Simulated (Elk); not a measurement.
# Al2Ag3 in Elk: single point with PBE

Aim: the single point of Al2Ag3 with PBE.

Program: Elk 11.2.3 (patched build). These are calculated values, not measurements. Logs are shortened: lines on timing, memory, paths and dates and some standing lists are left out, and cuts for length are marked.

### Step 1. The cell of the first run

The cell holds a slab with vacuum, 5 atoms: a = 2.926 Å, b = 2.926 Å, c = 23.855 Å, α = 90.00°, β = 90.00°, γ = 120.00°.

### Step 2. Single point, PBE (the (0 0 1) slab of AlAg, cut from the database cell, not relaxed)

File elk.in:

```
tasks
  0
  33
  43
  53

xctype
  20

rgkmax
  8.0

gmaxvr
  14.0

lmaxapw
  9

lmaxo
  8

nrmtscf
  1.5

nempty
  8

epspot
  1e-06

epsengy
  1e-05

maxscl
  120

stype
  3

swidth
  0.001837466

tforce
  .true.

plot3d
  0 0 0
  1 0 0
  0 1 0
  0 0 1
  11 11 86

tshift
  .false.

sppath
  './'

avec
  5.53006911887 0.00000000000 0.00000000000
  -2.76503455939 4.78918034160 0.00000000000
  0.00000000000 0.00000000000 45.07981139115

atoms
  2
  'Ag.in'
  3
  0.6666666700 0.3333333400 0.3143967443   0.000 0.000 0.000
  0.6666666700 0.3333333400 0.5000000000   0.000 0.000 0.000
  0.6666666700 0.3333333400 0.6856032557   0.000 0.000 0.000
  'Al.in'
  2
  0.0000000000 0.0000000000 0.4071983721   0.000 0.000 0.000
  0.0000000000 0.0000000000 0.5928016279   0.000 0.000 0.000

ngridk
  7 7 1
```

File Ag.in:

```
 'Ag'                                       : spsymb
 'silver'                                   : spname
  -47.0000                                  : spzn
   196631.6998                              : spmass
  0.291730E-06    2.5900    45.2731    600    : rminsp, rmt, rmaxsp, nrmt
  15                                        : nstsp
   1   0   1   2.00000  T                   : nsp, lsp, ksp, occsp, spcore
   2   0   1   2.00000  T
   2   1   1   2.00000  T
   2   1   2   4.00000  T
   3   0   1   2.00000  T
   3   1   1   2.00000  T
   3   1   2   4.00000  T
   3   2   2   4.00000  T
   3   2   3   6.00000  T
   4   0   1   2.00000  F
   4   1   1   2.00000  F
   4   1   2   4.00000  F
   4   2   2   4.00000  F
   4   2   3   6.00000  F
   5   0   1   1.00000  F
   1                                        : apword
    0.1500   0  F                           : apwe0, apwdm, apwve
   0                                        : nlx
   6                                        : nlorb
   0   2                                    : lorbl, lorbord
    0.1500   0  F                           : lorbe0, lorbdm, lorbve
    0.1500   1  F
   1   2                                    : lorbl, lorbord
    0.1500   0  F                           : lorbe0, lorbdm, lorbve
    0.1500   1  F
   2   2                                    : lorbl, lorbord
    0.1500   0  F                           : lorbe0, lorbdm, lorbve
    0.1500   1  F
   0   2                                    : lorbl, lorbord
    0.1500   0  F                           : lorbe0, lorbdm, lorbve
   -3.4920   0  T
   1   2                                    : lorbl, lorbord
    0.1500   0  F                           : lorbe0, lorbdm, lorbve
   -2.0961   0  T
   2   2                                    : lorbl, lorbord
    0.1500   0  F                           : lorbe0, lorbdm, lorbve
   -0.2735   0  T
```

File Al.in:

```
 'Al'                                       : spsymb
 'aluminium'                                : spname
  -13.0000                                  : spzn
   49184.33496                              : spmass
  0.554700E-06    2.1900    55.3437    400    : rminsp, rmt, rmaxsp, nrmt
   6                                        : nstsp
   1   0   1   2.00000  T                   : nsp, lsp, ksp, occsp, spcore
   2   0   1   2.00000  T
   2   1   1   2.00000  F
   2   1   2   4.00000  F
   3   0   1   2.00000  F
   3   1   1   1.00000  F
   1                                        : apword
    0.1500   0  F                           : apwe0, apwdm, apwve
   0                                        : nlx
  4    : nlorb
   0   2                                    : lorbl, lorbord
    0.1500   0  F                           : lorbe0, lorbdm, lorbve
    0.1500   1  F
   1   2                                    : lorbl, lorbord
    0.1500   0  F                           : lorbe0, lorbdm, lorbve
    0.1500   1  F
   1   2                                    : lorbl, lorbord
    0.1500   0  F                           : lorbe0, lorbdm, lorbve
   -2.5562   0  T
   2   2
    0.3000   0  F
    0.3000   1  F
```

Potentials or basis: APW+lo.

Started as:

```bash
$ OMP_NUM_THREADS=8 elk
```

INFO.OUT:

```text
┌─────────────────────────┐
│ Elk code version 11.2.3 │
└─────────────────────────┘

All units are atomic (Hartree, Bohr, etc.)

┌─────────────────────────────────────────────────┐
│ Ground-state run starting from atomic densities │
└─────────────────────────────────────────────────┘

Lattice vectors :
   5.530069119       0.000000000       0.000000000
  -2.765034559       4.789180342       0.000000000
   0.000000000       0.000000000       45.07981139

Reciprocal lattice vectors :
   1.136185674      0.6559771045      -0.000000000
   0.000000000       1.311954209       0.000000000
   0.000000000      -0.000000000      0.1393791392

Unit cell volume      :    1193.916189
Brillouin zone volume :   0.2077618310

Muffin-tin inner radius fraction :   0.1000000000E-01

Nuclei treated as point charges

Species : 1 (Ag)
 parameters loaded from : Ag.in
 name : silver
 nuclear charge    :   -47.00000000
 electronic charge :    47.00000000
 atomic mass :    196631.6998
 muffin-tin radius :    2.590000000
 number of radial points in muffin-tin :    897
 inner part over the whole radius :   0.9914246368E-02
 number on inner part of muffin-tin    :    645
 approximate nuclear radius :   0.8648227117E-04
 number of mesh points to nuclear radius :    334
 atomic positions (lattice), magnetic fields (Cartesian) :
  1 :   0.66666667  0.33333334  0.31439674    0.00000000  0.00000000  0.00000000
  2 :   0.66666667  0.33333334  0.50000000    0.00000000  0.00000000  0.00000000
  3 :   0.66666667  0.33333334  0.68560326    0.00000000  0.00000000  0.00000000

Species : 2 (Al)
 parameters loaded from : Al.in
 name : aluminium
 nuclear charge    :   -13.00000000
 electronic charge :    13.00000000
 atomic mass :    49184.33496
 muffin-tin radius :    2.190000000
 number of radial points in muffin-tin :    597
 inner part over the whole radius :   0.9743402145E-02
 number on inner part of muffin-tin    :    420
 approximate nuclear radius :   0.5839653600E-04
 number of mesh points to nuclear radius :    194
 atomic positions (lattice), magnetic fields (Cartesian) :
  1 :   0.00000000  0.00000000  0.40719837    0.00000000  0.00000000  0.00000000
  2 :   0.00000000  0.00000000  0.59280163    0.00000000  0.00000000  0.00000000

Total number of atoms per unit cell :    5
Total muffin-tin volume :    306.3214315
 ratio of muffin-tin to unit cell volume :   0.2565686222

Spin treatment :
[... 143 lines left out ...]
   atom 1                    :    45.66418420     ( -0.1152275907E-05)
   atom 2                    :    45.68593423     ( -0.1152257106E-05)
   atom 3                    :    45.66418420     ( -0.1152275907E-05)
  species : 2 (Al)
   atom 1                    :    11.28980088     (  0.5065255515E-03)
   atom 2                    :    11.28980088     (  0.5065255515E-03)
 total in muffin-tins        :    159.5939044
 total calculated charge     :    166.9983564
 total charge                :    167.0000000
 error                       :   0.1643563768E-02

RMS change in Kohn-Sham potential (target) :   0.4071469713     (  0.1000000000E-05)
Absolute change in total energy (target)   :   0.3936641644     (  0.1000000000E-04)

[... 17 loops left out; their totals and residuals stand in TOTENERGY.OUT and RMSDVS.OUT ...]

┌──────────────────┐
│ Loop number : 20 │
└──────────────────┘

Energies :
 Fermi                       :     0.39044611197678E-01
 sum of occupied eigenvalues :     -9848.2180995017
 electron kinetic            :      17176.313924476
 core electron kinetic       :      16462.657755868
 Coulomb                     :     -33128.182467899
 Coulomb potential           :     -26391.463722815
 nuclear-nuclear             :      4441.3265834098
 electron-nuclear            :     -48771.159160357
 Madelung                    :     -19932.450606492
 xc potential                :     -633.06830116191
 exchange                    :     -477.09827559315
 correlation                 :     -8.5742827254937
 electron entropic           :    -0.86784317901681E-03
 total energy                :     -16437.541969586
[... 11 lines left out ...]
 valence                     :    75.00000000
 interstitial                :    6.763895111
 muffin-tins (core leakage)
  species : 1 (Ag)
   atom 1                    :    45.93099192     ( -0.1152324042E-05)
   atom 2                    :    46.07194002     ( -0.1152319328E-05)
   atom 3                    :    45.93099192     ( -0.1152324042E-05)
  species : 2 (Al)
   atom 1                    :    11.15109051     (  0.4887291272E-03)
   atom 2                    :    11.15109051     (  0.4887291272E-03)
 total in muffin-tins        :    160.2361049
 total calculated charge     :    166.9984396
 total charge                :    167.0000000
 error                       :   0.1560431625E-02

RMS change in Kohn-Sham potential (target) :   0.4191176130E-07 (  0.1000000000E-05)
Absolute change in total energy (target)   :   0.4907094990E-05 (  0.1000000000E-04)

Convergence targets achieved

┌──────────────────┐
│ Loop number : 21 │
└──────────────────┘

Energies :
 Fermi                       :     0.39044596634221E-01
 sum of occupied eigenvalues :     -9848.2181016571
 electron kinetic            :      17176.313923811
 core electron kinetic       :      16462.657755312
 Coulomb                     :     -33128.182467720
 Coulomb potential           :     -26391.463718450
 nuclear-nuclear             :      4441.3265834098
 electron-nuclear            :     -48771.159164350
 Madelung                    :     -19932.450608495
 xc potential                :     -633.06830701793
 exchange                    :     -477.09827559175
 correlation                 :     -8.5742827251863
 electron entropic           :    -0.86784345504903E-03
 total energy                :     -16437.541970070
[... 11 lines left out ...]
 valence                     :    75.00000000
 interstitial                :    6.763895081
 muffin-tins (core leakage)
  species : 1 (Ag)
   atom 1                    :    45.93099192     ( -0.1152322803E-05)
   atom 2                    :    46.07194003     ( -0.1152320227E-05)
   atom 3                    :    45.93099192     ( -0.1152322803E-05)
  species : 2 (Al)
   atom 1                    :    11.15109052     (  0.4887291329E-03)
   atom 2                    :    11.15109052     (  0.4887291329E-03)
 total in muffin-tins        :    160.2361049
 total calculated charge     :    166.9984396
 total charge                :    167.0000000
 error                       :   0.1560431636E-02

┌──────────────────────────────┐
│ Self-consistent loop stopped │
└──────────────────────────────┘

Warning : core states of species 2 leak from the muffin-tin :   0.4887291329E-03

Wrote STATE.OUT

Warning : forces can be off the total's slope at a low rgkmax or by a GGA

Forces :
 species :    1 (Ag)
  atom :    1
   Hellmann-Feynman          :    -0.00000000    0.00000000    0.20672807
   IBS                       :     0.00000000    0.00000000   -0.20949338
   total force               :     0.00000000    0.00000000   -0.00276531
   total magnitude           :     0.00276531
  atom :    2
   Hellmann-Feynman          :    -0.00000000   -0.00000000   -0.00000000
   IBS                       :     0.00000000    0.00000000    0.00000000
   total force               :    -0.00000000    0.00000000    0.00000000
   total magnitude           :     0.00000000
  atom :    3
   Hellmann-Feynman          :    -0.00000000    0.00000000   -0.20672807
   IBS                       :     0.00000000   -0.00000000    0.20949338
   total force               :     0.00000000    0.00000000    0.00276531
   total magnitude           :     0.00276531
 species :    2 (Al)
  atom :    1
   Hellmann-Feynman          :     0.00000000   -0.00000000   -0.01196180
   IBS                       :    -0.00000000    0.00000000    0.00716180
   total force               :    -0.00000000    0.00000000   -0.00480000
   total magnitude           :     0.00480000
  atom :    2
   Hellmann-Feynman          :     0.00000000   -0.00000000    0.01196180
   IBS                       :     0.00000000    0.00000000   -0.00716180
   total force               :     0.00000000   -0.00000000    0.00480000
   total magnitude           :     0.00480000
```

Run time: 48 s. Hardware: 8 threads of Arm Neoverse V2, shared host; peak memory 0.62 GiB.

Results:

- Free energy: -447288.3035 eV
- Largest force: 0.247 eV/Å
- Band gap on the k mesh: none (metal or under the smearing width)
- Work function: 4.94 eV
- Density of states at the Fermi level: 2.93 states/eV per cell

Forces on the atoms (eV/Å):
```
Ag   0.000  0.000 -0.142
Al   0.000  0.000 -0.247
Ag   0.000  0.000  0.000
Al   0.000  0.000  0.247
Ag   0.000  0.000  0.142
```

Levels at points of the mesh, in eV from the Fermi level:
```csv
k point,band 35,band 36,band 37,band 38,band 39,band 40,band 41,band 42
"(0.00, 0.00, 0.00)",-3.91,-3.90,-3.90,-1.73,-0.82,2.47,4.24,4.52
```

Caveat: levels beside a vacuum are less certain in this program; with lmaxo under 10 this program's forces and energies of distorted or low-symmetry cells aren't converged; forces at this basis size can be off by some per cent; some core charge leaks from the spheres.
